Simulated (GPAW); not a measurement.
HfTeSe4: single point with PBEsol

Crystal: HfTeSe4.

```
Hf Te Se
1.0
     6.62686    0.00000    0.00000
     0.00000    3.86678    0.00000
    -0.04417    0.00000    6.84860
Hf Te Se
1 1 4
Direct
  0.00000 0.50000 0.50000
  0.00000 0.00000 0.00000
  0.23526 0.00000 0.34335
  0.75759 0.50000 0.18278
  0.24241 0.50000 0.81722
  0.76474 0.00000 0.65665
```

The cell comes from a database or a generator and needn't be the stable form of this composition.

| Item | Value |
| --- | --- |
| Program | GPAW 26.7.0 |
| Task | single point |
| Functional | PBEsol |
| Potentials or basis | PAW data sets generated in the run's folder for this functional |
| Cutoff | 600 eV |
| Basis | pw |
| k mesh | 4 × 7 × 4 |
| Occupations | fermi-dirac, width 0.05 eV |
| Spin | no spin polarisation |
| Maxiter | 150 |

* Pressure: -2.6 GPa
* Largest force: 0.304 eV/Å
* Band gap on the k mesh: 0.92 eV, direct

Forces in eV/Å, atoms in the order of the input:
```
Hf   0.000  0.000  0.000
Te   0.000  0.000  0.000
Se  -0.277  0.000 -0.031
Se   0.300  0.000 -0.051
Se  -0.300  0.000  0.051
Se   0.277  0.000  0.031
```

Stress tensor (GPa, compression positive):
```
-2.34  0.00  0.07
 0.00 -2.76  0.00
 0.07  0.00 -2.82
```

Levels at points of the mesh, in eV from the valence-band top:
```tsv
k point	band 18	band 19	band 20	band 21	band 22	band 23	band 24	band 25
(0.00, 0.00, 0.00)	-0.86	-0.63	-0.39	-0.34	1.06	1.27	1.95	2.49
(0.00, 0.00, 0.50)	-1.12	-0.34	-0.31	0.00	0.92	1.32	1.57	2.32
(0.50, 0.00, 0.00)	-1.17	-0.99	-0.56	-0.34	1.07	1.23	2.02	2.29
(0.50, 0.00, 0.50)	-1.05	-1.03	-0.45	-0.02	1.10	1.25	1.58	2.45
```

Wall time 2.8 min on 1 thread of Arm Neoverse V2 (shared host), peak memory 0.41 GiB.

Caveat: spin-orbit coupling is left out, which moves the levels of the heavy elements; an odd mesh through Γ misses points on the zone boundary, where band edges often lie; this functional lacks dispersion, which binds the layers, so the pressure and a relaxed spacing across them are unreliable.
